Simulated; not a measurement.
**MoS2: a line through an energy map**

Aim: follow the energy of MoS₂ (P-6m2, No. 187; 6 atoms in the cell) along one coordinate, slide along a2, with the other held at slide along a1 = 0.083.

Method: DFT PBE+D3(BJ), scalar-relativistic, plane waves, PAW.

7 further runs of the same task are left out: 7 set aside as unsound or not needed. Runs told in other sessions of the task aren't counted.

## (1) The starting structure

It takes space group P-6m2 (No. 187, hexagonal). The conventional cell has a = 3.149 Å, b = 3.149 Å, c = 6.645 Å, α = 90.00°, β = 90.00°, γ = 120.00°. Mo (site symmetry -6m2) is surrounded by 6 S at 2.40 Å. Around S (site symmetry 3m) lie 3 Mo at 2.40 Å.

Coordinates:

```
Mo S
1.0
     3.14948    0.00000    0.00000
    -1.57474    2.72753    0.00000
     0.00000    0.00000    6.64503
Mo S
1 2
Direct
  0.00000 0.00000 0.00000
  0.33333 0.66667 0.23579
  0.33333 0.66667 0.76421
```

It goes back to an entry of the Materials Project, which need not be the stable form.

This cell was relaxed beforehand with the same method: volume 19.03 Å³/atom, gap on the mesh 1.21 eV.

## (2) What is varied

Gamma surface: rigid slide across a plane, one fault a cell; the plane is (0 0 1) of the conventional cell, and the faces at the cut hold S and Mo.

The axes are (1) slide along a1: 12 values from 0.000 to 0.917, periodic; (2) slide along a2: 12 values from 0.000 to 0.917, periodic.

Nothing else is relaxed (rigid halves, spacing across the cut fixed). Energies count from the perfect crystal. Points are written as (first, second).

The two vectors of the plane (Å): (-3.149, 0.000, 0.000); (-1.575, -2.728, 0.000).

## (3) Grid point (1/12, 1/12) of the map's two axes

input.yaml

```yaml
crystal:
  lattice:
    - [-3.1494847632, 0.0, 0.0]
    - [-1.5747423816, -2.7275338138, 0.0]
    - [-0.3936855954, -0.2272944845, 13.290063803]
  atoms:
    - { symbol: Mo, position: [-0.0049125, -0.0049125, 0.05895] }
    - { symbol: Mo, position: [-0.0465791667, -0.0465791667, 0.55895] }
    - { symbol: S, position: [0.276929641, 0.276929641, 0.6768443076] }
    - { symbol: S, position: [0.3185963077, 0.3185963077, 0.1768443076] }
    - { symbol: S, position: [0.2549120256, 0.2549120256, 0.9410556924] }
    - { symbol: S, position: [0.2965786923, 0.2965786923, 0.4410556924] }
basis:
  ecutwfc: 420
kpoints:
  mp_grid: { grid: [10, 10, 2] }
hamiltonian:
  xc: pbe
  pseudopotentials: { kind: paw, paw: { folder: soft_1 } }
  dispersion: d3bj
scf:
  occupations: { method: gaussian, width: 0.05 }
output:
  forces: true
  stress: true
  eigenvalues: true
```

Command:

```bash
$ dft run input.yaml --threads 2 --pin off --max-ram 4096MiB --backend cpu --events-out ev --progress --plain --runs-dir out
```

Output, shortened:

```text
Warning: RAYON_NUM_THREADS=2 ignored (pool sized by the plan → 2); use --threads N
[...]
Pseudopotentials: kind: paw
Pseudopotential: Mo, paw, valence charge 14, recommended cutoff 420 eV (normal), <dir>
Pseudopotential: S, paw, valence charge 6, recommended cutoff 420 eV (normal), <dir>
Functional definition: PBE
[...]
Crystal: 6 atoms, lattice volume = 114.166 Å³
Basis set: ecut = 420 eV, 2205 PW (Γ), exchange–correlation on 48×48×180 points (8 copies of the dense FFT grid, shifted against one another)
Bands: 32, of which v1, the nominal top of the filled ones, is band 26 counted from 1 (25 counted from 0)
Symmetry: 2 space group operations
Space group: Cm (ITA 8), of the structure as read, at distance tolerance 4.9e-5 Å
k-points: 62 of 200 (time reversal used)
[...]
SCF iter   1: F=—  HF=-13528.415884 eV  |F-HF|=—  |Δ(HF+E_count)|=         —  Δρ=5.90e-2  dr2=5.11e0  ethr=3.10e-3  ⟨swp⟩=9.5  Hψ=11284  notcnv=0
[...]
SCF iter  11: F=-13526.810763 eV  HF=-13526.810763 eV  |F-HF|=4.05e-9  |Δ(HF+E_count)|=   2.42e-8  Δρ=2.44e-6  dr2=1.28e-8  ethr=1.92e-10  ⟨swp⟩=6.8  Hψ=8626  notcnv=0
[...]
SCF converged after 11 iterations
Free energy (F): -13526.810763 eV
[...]
E sigma→0 (E₀):  -13526.810763 eV
Fermi energy:    10.253345 eV
[...]
--- Forces (eV/Å), atoms counted from 1 ---
  atom   1  Mo     4.50941160     2.60351000     3.02858894
  atom   2  Mo     0.00466294     0.00269215     0.00294345
  atom   3  S      0.00152873     0.00088261     0.00288381
  atom   4  S      0.11678828     0.06742775     0.06969890
  atom   5  S     -4.63084908    -2.67362196    -3.10001788
  atom   6  S     -0.00154324    -0.00089099    -0.00399647
[...]
--- Stress (GPa, compression-positive) ---
        3.258593       1.791379      10.396921
        1.791379       1.190086       6.002665
       10.396921       6.002665       6.873378
  P = ⅓ Tr σ = 3.7740 GPa (37.740 kbar)
--- Band table (eV; the first three rows and the last of 62) ---
[...]
```

Run time: 12 s. Hardware: 2 threads of Arm Neoverse V1, shared host; peak memory 0.43 GiB.

That is 2.2 J/m² from the zero.

## (4) Grid point (1/12, 2/12) of the map's two axes

input.yaml

```yaml
crystal:
  lattice:
    - [-3.1494847632, 0.0, 0.0]
    - [-1.5747423816, -2.7275338138, 0.0]
    - [-0.5249141272, -0.454588969, 13.290063803]
  atoms:
    - { symbol: Mo, position: [-0.0049125, -0.009825, 0.05895] }
    - { symbol: Mo, position: [-0.0465791667, -0.0931583333, 0.55895] }
    - { symbol: S, position: [0.276929641, 0.2205259487, 0.6768443076] }
    - { symbol: S, position: [0.3185963077, 0.3038592821, 0.1768443076] }
    - { symbol: S, position: [0.2549120256, 0.1764907179, 0.9410556924] }
    - { symbol: S, position: [0.2965786923, 0.2598240513, 0.4410556924] }
basis:
  ecutwfc: 420
kpoints:
  mp_grid: { grid: [10, 10, 2] }
hamiltonian:
  xc: pbe
  pseudopotentials: { kind: paw, paw: { folder: soft_1 } }
  dispersion: d3bj
scf:
  occupations: { method: gaussian, width: 0.05 }
output:
  forces: true
  stress: true
  eigenvalues: true
```

Command:

```bash
$ dft run input.yaml --threads 2 --pin off --max-ram 4096MiB --backend cpu --events-out ev --progress --plain --runs-dir out
```

Output, shortened:

```text
Warning: RAYON_NUM_THREADS=2 ignored (pool sized by the plan → 2); use --threads N
[...]
Pseudopotentials: kind: paw
Pseudopotential: Mo, paw, valence charge 14, recommended cutoff 420 eV (normal), <dir>
Pseudopotential: S, paw, valence charge 6, recommended cutoff 420 eV (normal), <dir>
Functional definition: PBE
[...]
Crystal: 6 atoms, lattice volume = 114.166 Å³
Basis set: ecut = 420 eV, 2207 PW (Γ), exchange–correlation on 48×48×180 points (8 copies of the dense FFT grid, shifted against one another)
Bands: 32, of which v1, the nominal top of the filled ones, is band 26 counted from 1 (25 counted from 0)
Symmetry: 1 space group operations
Space group: P1 (ITA 1), of the structure as read, at distance tolerance 4.9e-5 Å
k-points: 104 of 200 (time reversal used)
[...]
SCF iter   1: F=—  HF=-13526.982130 eV  |F-HF|=—  |Δ(HF+E_count)|=         —  Δρ=5.94e-2  dr2=5.25e0  ethr=3.10e-3  ⟨swp⟩=9.6  Hψ=18970  notcnv=0
[...]
SCF iter  11: F=-13525.309284 eV  HF=-13525.309285 eV  |F-HF|=4.58e-8  |Δ(HF+E_count)|=   1.27e-7  Δρ=6.03e-6  dr2=7.51e-8  ethr=1.92e-10  ⟨swp⟩=9.5  Hψ=17875  notcnv=0
[...]
SCF converged after 11 iterations
Free energy (F): -13525.309284 eV
[...]
E sigma→0 (E₀):  -13525.308952 eV
Entropy (-TS):   -0.000665 eV (-0.111 meV/atom)
Fermi energy:    10.252208 eV
[...]
--- Forces (eV/Å), atoms counted from 1 ---
  atom   1  Mo     6.08523759     3.49545021     7.45567756
  atom   2  Mo     0.00359291     0.00453998     0.00908613
  atom   3  S      0.00450474     0.00297931     0.00899163
  atom   4  S      0.58667566     0.07981522     0.10949625
  atom   5  S     -6.67817325    -3.58063469    -7.56742438
  atom   6  S     -0.00183370    -0.00214687    -0.01595683
[...]
--- Stress (GPa, compression-positive) ---
        7.467043       1.788367      15.905768
        1.788367       2.590635       7.998274
       15.905767       7.998274      16.595927
  P = ⅓ Tr σ = 8.8845 GPa (88.845 kbar)
--- Band table (eV; the first three rows and the last of 104) ---
[...]
```

Wall time 22 s (2 threads of Arm Neoverse V1, shared host); peak memory 0.52 GiB.

Energy on the map's scale: 5.0 J/m².

## (5) Point (1/12, 3/12) of the map's two axes

input.yaml

```yaml
crystal:
  lattice:
    - [-3.1494847632, 0.0, 0.0]
    - [-1.5747423816, -2.7275338138, 0.0]
    - [-0.656142659, -0.6818834534, 13.290063803]
  atoms:
    - { symbol: Mo, position: [-0.0049125, -0.0147375, 0.05895] }
    - { symbol: Mo, position: [-0.0465791667, -0.1397375, 0.55895] }
    - { symbol: S, position: [0.276929641, 0.1641222564, 0.6768443076] }
    - { symbol: S, position: [0.3185963077, 0.2891222564, 0.1768443076] }
    - { symbol: S, position: [0.2549120256, 0.0980694102, 0.9410556924] }
    - { symbol: S, position: [0.2965786923, 0.2230694102, 0.4410556924] }
basis:
  ecutwfc: 420
kpoints:
  mp_grid: { grid: [10, 10, 2] }
hamiltonian:
  xc: pbe
  pseudopotentials: { kind: paw, paw: { folder: soft_1 } }
  dispersion: d3bj
scf:
  occupations: { method: gaussian, width: 0.05 }
output:
  forces: true
  stress: true
  eigenvalues: true
```

Command:

```bash
$ dft run input.yaml --threads 2 --pin off --max-ram 4096MiB --backend cpu --events-out ev --progress --plain --runs-dir out
```

Output, shortened:

```text
Warning: RAYON_NUM_THREADS=2 ignored (pool sized by the plan → 2); use --threads N
[...]
Pseudopotentials: kind: paw
Pseudopotential: Mo, paw, valence charge 14, recommended cutoff 420 eV (normal), <dir>
Pseudopotential: S, paw, valence charge 6, recommended cutoff 420 eV (normal), <dir>
Functional definition: PBE
[...]
Crystal: 6 atoms, lattice volume = 114.166 Å³
Basis set: ecut = 420 eV, 2201 PW (Γ), exchange–correlation on 48×48×180 points (8 copies of the dense FFT grid, shifted against one another)
Bands: 32, of which v1, the nominal top of the filled ones, is band 26 counted from 1 (25 counted from 0)
Symmetry: 1 space group operations
Space group: P1 (ITA 1), of the structure as read, at distance tolerance 4.9e-5 Å
k-points: 104 of 200 (time reversal used)
[...]
SCF iter   1: F=—  HF=-13525.456254 eV  |F-HF|=—  |Δ(HF+E_count)|=         —  Δρ=6.11e-2  dr2=5.91e0  ethr=3.10e-3  ⟨swp⟩=9.1  Hψ=18890  notcnv=0
[...]
SCF iter  11: F=-13523.640937 eV  HF=-13523.640937 eV  |F-HF|=3.30e-8  |Δ(HF+E_count)|=   1.27e-7  Δρ=4.56e-6  dr2=5.12e-8  ethr=1.92e-10  ⟨swp⟩=12.5  Hψ=15962  notcnv=0
[...]
SCF converged after 11 iterations
Free energy (F): -13523.640937 eV
[...]
E sigma→0 (E₀):  -13523.640515 eV
Entropy (-TS):   -0.000845 eV (-0.141 meV/atom)
Fermi energy:    10.331173 eV
[...]
--- Forces (eV/Å), atoms counted from 1 ---
  atom   1  Mo     7.28990203     2.06351874    13.38984240
  atom   2  Mo     0.00436312     0.00288702     0.01570066
  atom   3  S      0.00691419     0.00647501     0.01233548
  atom   4  S      1.02222545     0.24903671     0.28981462
  atom   5  S     -8.32110306    -2.31960341   -13.67463254
  atom   6  S     -0.00230858    -0.00230990    -0.03319729
[...]
--- Stress (GPa, compression-positive) ---
       11.333285       0.660942      20.451883
        0.660942       3.584281       5.580845
       20.451882       5.580845      30.271206
  P = ⅓ Tr σ = 15.0629 GPa (150.629 kbar)
--- Band table (eV; the first three rows and the last of 104) ---
[...]
```

Run time: 21 s. Hardware: 2 threads of Arm Neoverse V1, shared host; peak memory 0.52 GiB.

On the map this point reads 8.1 J/m².

## (6) Changing settings: ecutwfc 58.8 Ry, hubbard.sites [{species: Mo, l: d, u_eff: 2.0}], hubbard.double_counting amf

Changes to input.yaml since step 5:

```diff
@@ -13,3 +13,3 @@
 basis:
-  ecutwfc: 420
+  ecutwfc: "58.8 Ry"
 kpoints:
@@ -20,2 +20,3 @@
   dispersion: d3bj
+  hubbard: { sites: [{ species: Mo, l: d, u_eff: 2.0 }], double_counting: amf }
 scf:
@@ -24,3 +25,3 @@
   forces: true
+  eigenvalues: true
   stress: true
-  eigenvalues: true
```

Command:

```bash
$ dft run input.yaml --threads 2 --pin off --max-ram 4096MiB --backend cpu --events-out ev --progress --plain --runs-dir out
```

Output, shortened:

```text
Warning: RAYON_NUM_THREADS=2 ignored (pool sized by the plan → 2); use --threads N
Mo: projections on atomic orbitals take those of the free atom [Ar 3d10] 4s2 4p6 4d5 5s1, of charge +0.00 (hamiltonian.pseudopotentials.projection_atoms); the dataset's partial waves leave at most 6.0e-6 of an orbital's norm unspanned inside its sphere
S: projections on atomic orbitals take those of the free atom [Ne] 3s2 3p4, of charge +0.00 (hamiltonian.pseudopotentials.projection_atoms); the dataset's partial waves leave at most 1.5e-7 of an orbital's norm unspanned inside its sphere
[...]
Pseudopotentials: kind: paw
Pseudopotential: Mo, paw, valence charge 14, recommended cutoff 420 eV (normal), <dir>
Pseudopotential: S, paw, valence charge 6, recommended cutoff 420 eV (normal), <dir>
Functional definition: PBE
[...]
Crystal: 6 atoms, lattice volume = 114.166 Å³
[...]
SCF converged after 12 iterations
Free energy (F): -13523.689972 eV
[...]
E sigma→0 (E₀):  -13523.689567 eV
Entropy (-TS):   -0.000811 eV (-0.135 meV/atom)
Fermi energy:    10.316739 eV
[...]
DFT+U double counting: amf (around mean field; hamiltonian.hubbard.double_counting)
--- Forces (eV/Å), atoms counted from 1 ---
  atom   1  Mo     7.28963562     1.95988078    13.34709251
  atom   2  Mo     0.00399441     0.00294303     0.01436257
  atom   3  S      0.00745247     0.00640444     0.01467579
  atom   4  S      1.01041568     0.29016289     0.29572768
  atom   5  S     -8.30931277    -2.25713664   -13.63734902
  atom   6  S     -0.00217554    -0.00223430    -0.03440275
[...]
--- Stress (GPa, compression-positive) ---
       11.426763       0.674424      20.400012
        0.674420       3.743385       5.535274
       20.400008       5.535273      30.201540
  P = ⅓ Tr σ = 15.1239 GPa (151.239 kbar)
--- Band table (eV; the first three rows and the last of 104) ---
[...]
Occupation matrices written to <dir>
```

It took 64 s on 2 threads of Arm Neoverse V1, shared host; peak memory 1.4 GiB.

```
    run     ending                                                   energy change  pressure (GPa)  gap (eV)  force (eV/Å)  cycles  time
 step 5  converged                                                               0            15.1      0.00         16.17      11  21 s
variant  converged  -8.2 meV/atom (Hubbard term changed: no physical gain or loss)            15.1      0.00         16.13      12  64 s
```

Changing the cutoff, Hubbard U and double counting of the Hubbard term moves the energy by -8.2 meV/atom, and the largest force goes from 16.17 to 16.13 eV/Å. The U term adds an energy of its own, so the shift says nothing about which run is better. Cost: 12 SCF cycles against 11, 64 s against 21 s.

[end of part 1 of 2]
